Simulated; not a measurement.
**NiC4O3 (singlet): from a generated start to a stationary point**

Aim: relax a generated start of NiC4O3 (singlet) and see which bonds hold.

Computed with an electronic-structure code, Gaussian basis. Level: RKS PBE0/def2-SVP.

47 further runs of the same task are left out: 12 that didn't finish, 35 set aside as unsound or not needed.

**1. Starting geometry**

8 atoms, charge 0, spin multiplicity 1.

Atoms are counted from 1 here; the program's logs count them from 0.

Bond lengths: O1–C2 1.132 Å, C2–Ni3 1.814 Å, Ni3–C4 1.816 Å, Ni3–C6 1.816 Å, Ni3–C7 1.816 Å, C4–O5 1.132 Å, C7–O8 1.132 Å. Angles: O1–C2–Ni3 178.6°, C2–Ni3–C4 108.0°, C2–Ni3–C6 109.8°, C2–Ni3–C7 109.7°, C4–Ni3–C6 110.2°, C4–Ni3–C7 110.2°, C6–Ni3–C7 108.9°, Ni3–C4–O5 177.9°, Ni3–C7–O8 178.5°.

The start is a generated structure. Sticks and bond lists go by distance. 

**2. Relaxation**

in.yaml

```yaml
crystal:
  periodic: [false, false, false]
  atoms:
    - {symbol: O, position_ang: [2.291700, -1.759240, -0.511410]}
    - {symbol: C, position_ang: [1.409650, -1.082660, -0.296000]}
    - {symbol: Ni, position_ang: [-0.007650, 0.009350, 0.005910]}
    - {symbol: C, position_ang: [-1.035010, 0.021480, -1.491160]}
    - {symbol: O, position_ang: [-1.640850, 0.027610, -2.447870]}
    - {symbol: C, position_ang: [0.576010, 1.688540, 0.378950]}
    - {symbol: C, position_ang: [-0.965790, -0.609240, 1.419660]}
    - {symbol: O, position_ang: [-1.562370, -1.022820, 2.288620]}
basis:
  gaussian: {orbitals: def2-SVP}
hamiltonian: {xc: pbe0}
relax: {f_tol: 0.01, max_steps: 150}
```

On the command line:

```bash
$ dft run in.yaml --threads 1 --pin off --events-out ev --progress --plain --max-ram 24576MiB --backend cuda --devices 0, --max-vram 18GiB
```

The program printed:

```text
Functional definition: PBE0
  name "PBE0"
  cite "Adamo & Barone, J. Chem. Phys. 110, 6158 (1999) doi:10.1063/1.478522"
  cite "Perdew, Burke & Ernzerhof, Phys. Rev. Lett. 77, 3865 (1996) doi:10.1103/PhysRevLett.77.3865"
  parent pbe
  parameter a = 0.25
  parameter kappa = 0.804
  parameter beta = 0.06672455060314922
  exchange = (1 - a)*pbe_x(kappa = kappa, mu = beta*pi^2/3) + a*exact_x
  correlation = pbe_c(beta = beta)
1448 factors; integrals over basis functions are off by at most 2.3e-4 eV
mean field evaluation 1: about -51289.5977 eV, gradient 6.3e1 eV
mean field evaluation 2: about -50959.3816 eV, gradient 4.5e2 eV
mean field evaluation 4: about -51295.2154 eV, gradient 2.6e1 eV
mean field evaluation 8: about -51296.2420 eV, gradient 3.0e-1 eV
mean field evaluation 16: about -51296.4086 eV, gradient 2.8e-3 eV
mean field -51296.40863488 eV, -1885.1082473774 hartree, gradient 7.4e-5 eV, S^2 0.000000; 0 other end points of the search recorded, 0 dependent functions left out
the calculation of the forces begins
reference -51296.40866665 eV, -1885.1082485447 hartree; 38, 38 occupied and 91, 91 virtual orbitals, 1448 factors
relax step   1: F+E_penalty+E_count = -51296.40863488 eV  Δ(F+E_penalty+E_count) = +0.000e0 eV  max|allowed force component| = 2.533e0 eV/Å  Δτ_max = 0.0000 Å  (36 SCF iters, accepted)
these checks for a lower state are left out or cut short: starts, cluster_reference, orbital_swaps, neighbouring_geometries, increment
1448 factors; integrals over basis functions are off by at most 2.3e-4 eV
mean field -51296.53487034 eV, -1885.1128864448 hartree, gradient 1.6e-5 eV, S^2 0.000000; 0 other end points of the search recorded, 0 dependent functions left out
the calculation of the forces begins
reference -51296.53490289 eV, -1885.1128876409 hartree; 38, 38 occupied and 91, 91 virtual orbitals, 1448 factors
relax step   2: F+E_penalty+E_count = -51296.53487034 eV  Δ(F+E_penalty+E_count) = -1.262e-1 eV  max|allowed force component| = 1.683e0 eV/Å  Δτ_max = 0.0353 Å  (42 SCF iters, accepted)
these checks for a lower state are left out or cut short: starts, cluster_reference, orbital_swaps, neighbouring_geometries, increment
1448 factors; integrals over basis functions are off by at most 2.4e-4 eV
mean field evaluation 32: about -51296.6016 eV, gradient 2.9e-3 eV
mean field -51296.60164353 eV, -1885.1153403145 hartree, gradient 8.7e-6 eV, S^2 0.000000; 0 other end points of the search recorded, 0 dependent functions left out
the calculation of the forces begins
reference -51296.60167818 eV, -1885.1153415876 hartree; 38, 38 occupied and 91, 91 virtual orbitals, 1448 factors
relax step   3: F+E_penalty+E_count = -51296.60164353 eV  Δ(F+E_penalty+E_count) = -6.677e-2 eV  max|allowed force component| = 6.877e-1 eV/Å  Δτ_max = 0.0654 Å  (42 SCF iters, accepted)
these checks for a lower state are left out or cut short: starts, cluster_reference, orbital_swaps, neighbouring_geometries, increment
1448 factors; integrals over basis functions are off by at most 2.3e-4 eV
mean field -51296.62086300 eV, -1885.1160466168 hartree, gradient 1.5e-5 eV, S^2 0.000000; 0 other end points of the search recorded, 0 dependent functions left out
the calculation of the forces begins
reference -51296.62089865 eV, -1885.1160479269 hartree; 38, 38 occupied and 91, 91 virtual orbitals, 1448 factors
relax step   4: F+E_penalty+E_count = -51296.62086300 eV  Δ(F+E_penalty+E_count) = -1.922e-2 eV  max|allowed force component| = 7.752e-2 eV/Å  Δτ_max = 0.0628 Å  (40 SCF iters, accepted)
these checks for a lower state are left out or cut short: starts, cluster_reference, orbital_swaps, neighbouring_geometries, increment
1448 factors; integrals over basis functions are off by at most 2.3e-4 eV
mean field -51296.62146608 eV, -1885.1160687794 hartree, gradient 1.5e-5 eV, S^2 0.000000; 0 other end points of the search recorded, 0 dependent functions left out
the calculation of the forces begins
reference -51296.62150193 eV, -1885.1160700970 hartree; 38, 38 occupied and 91, 91 virtual orbitals, 1448 factors
relax step   5: F+E_penalty+E_count = -51296.62146608 eV  Δ(F+E_penalty+E_count) = -6.031e-4 eV  max|allowed force component| = 1.754e-2 eV/Å  Δτ_max = 0.0097 Å  (41 SCF iters, accepted)
these checks for a lower state are left out or cut short: starts, cluster_reference, orbital_swaps, neighbouring_geometries, increment
1448 factors; integrals over basis functions are off by at most 2.3e-4 eV
mean field -51296.62152948 eV, -1885.1160711096 hartree, gradient 1.8e-5 eV, S^2 0.000000; 0 other end points of the search recorded, 0 dependent functions left out
the calculation of the forces begins
reference -51296.62156544 eV, -1885.1160724311 hartree; 38, 38 occupied and 91, 91 virtual orbitals, 1448 factors
relax step   6: F+E_penalty+E_count = -51296.62152948 eV  Δ(F+E_penalty+E_count) = -6.341e-5 eV  max|allowed force component| = 4.654e-3 eV/Å  Δτ_max = 0.0061 Å  (41 SCF iters, accepted)
1448 factors; integrals over basis functions are off by at most 2.3e-4 eV
mean field evaluation 64: about -51296.4267 eV, gradient 4.7e0 eV
mean field -51296.62152948 eV, -1885.1160711096 hartree, gradient 1.8e-5 eV, S^2 0.000000; 1 other end points of the search recorded, 0 dependent functions left out
the calculation of the forces begins
reference -51296.62156544 eV, -1885.1160724311 hartree; 38, 38 occupied and 91, 91 virtual orbitals, 1448 factors
Total energy: -51296.62156544 eV, -1885.1160724311 hartree
Atom 0 at     2.358963    -1.710326    -0.458300 Å, force    -0.001920     0.001809     0.000608 eV/Å
Atom 1 at     1.405054    -1.112281    -0.296988 Å, force    -0.000059     0.001048     0.000272 eV/Å
Atom 2 at     0.007103     0.017922    -0.003202 Å, force    -0.001387    -0.004654    -0.000680 eV/Å
Atom 3 at    -1.044957    -0.004748    -1.489983 Å, force     0.000516     0.000642     0.000707 eV/Å
Atom 4 at    -1.680602     0.115778    -2.425422 Å, force     0.001220     0.000326     0.002085 eV/Å
Atom 5 at     0.547704     1.581954     0.338400 Å, force    -0.000372    -0.001224    -0.000373 eV/Å
Atom 6 at    -0.970149    -0.656532     1.378120 Å, force     0.000564     0.000858    -0.000524 eV/Å
Atom 7 at    -1.557426    -0.958747     2.304075 Å, force     0.001438     0.001194    -0.002096 eV/Å
Dipole moment:    -0.099821    -0.288716    -0.063015 e Å
```

Wall time 21 s (1 × NVIDIA H100 80GB HBM3 with 1 thread of AMD EPYC 7R13 (Zen 3), shared host); peak host memory 7.3 GiB.

Along the way:

```tsv
step	energy from step 1 (eV)	largest force component (eV/Å)
1	0.0000	2.5328
2	-0.1262	1.6828
3	-0.1930	0.6877
4	-0.2122	0.0775
5	-0.2128	0.0175
6	-0.2129	0.0047
```

Close pairs (by a distance rule), those that changed most:

```tsv
bond	before (Å)	after (Å)	change (Å)
Ni3–C6	1.816	1.690	-0.127
C2–Ni3	1.814	1.822	+0.007
Ni3–C4	1.816	1.822	+0.006
Ni3–C7	1.816	1.822	+0.005
C7–O8	1.132	1.137	+0.005
O1–C2	1.132	1.137	+0.005
C4–O5	1.132	1.137	+0.005
```

Mulliken charges at the end point, from the report:

```tsv
atom	value (e)
O1	-0.02
C2	0.22
Ni3	-0.75
C4	0.22
O5	-0.02
C6	0.14
C7	0.22
O8	-0.02
```

At the end: Bond lengths: O1–C2 1.137 Å, C2–Ni3 1.822 Å, Ni3–C4 1.822 Å, Ni3–C6 1.690 Å, Ni3–C7 1.822 Å, C4–O5 1.137 Å, C7–O8 1.137 Å. Angles: O1–C2–Ni3 173.1°, C2–Ni3–C4 107.7°, C2–Ni3–C6 111.2°, C2–Ni3–C7 107.7°, C4–Ni3–C6 111.2°, C4–Ni3–C7 107.7°, C6–Ni3–C7 111.2°, Ni3–C4–O5 173.1°, Ni3–C7–O8 173.1°.

**3. Results**

| quantity | value |
| --- | --- |
| steps | 6 |
| energy gained | 0.213 eV |
| shift from the start (rms) | 0.074 Å |
| total energy | -51296.6216 eV |
| dipole moment | 1.50 D |

The bonds of the start are those of the end. Ni3–C6 went from 1.816 to 1.690 Å. No vibrations were run, so this is a stationary point, not a proven minimum, and this spin need not be the ground state's.
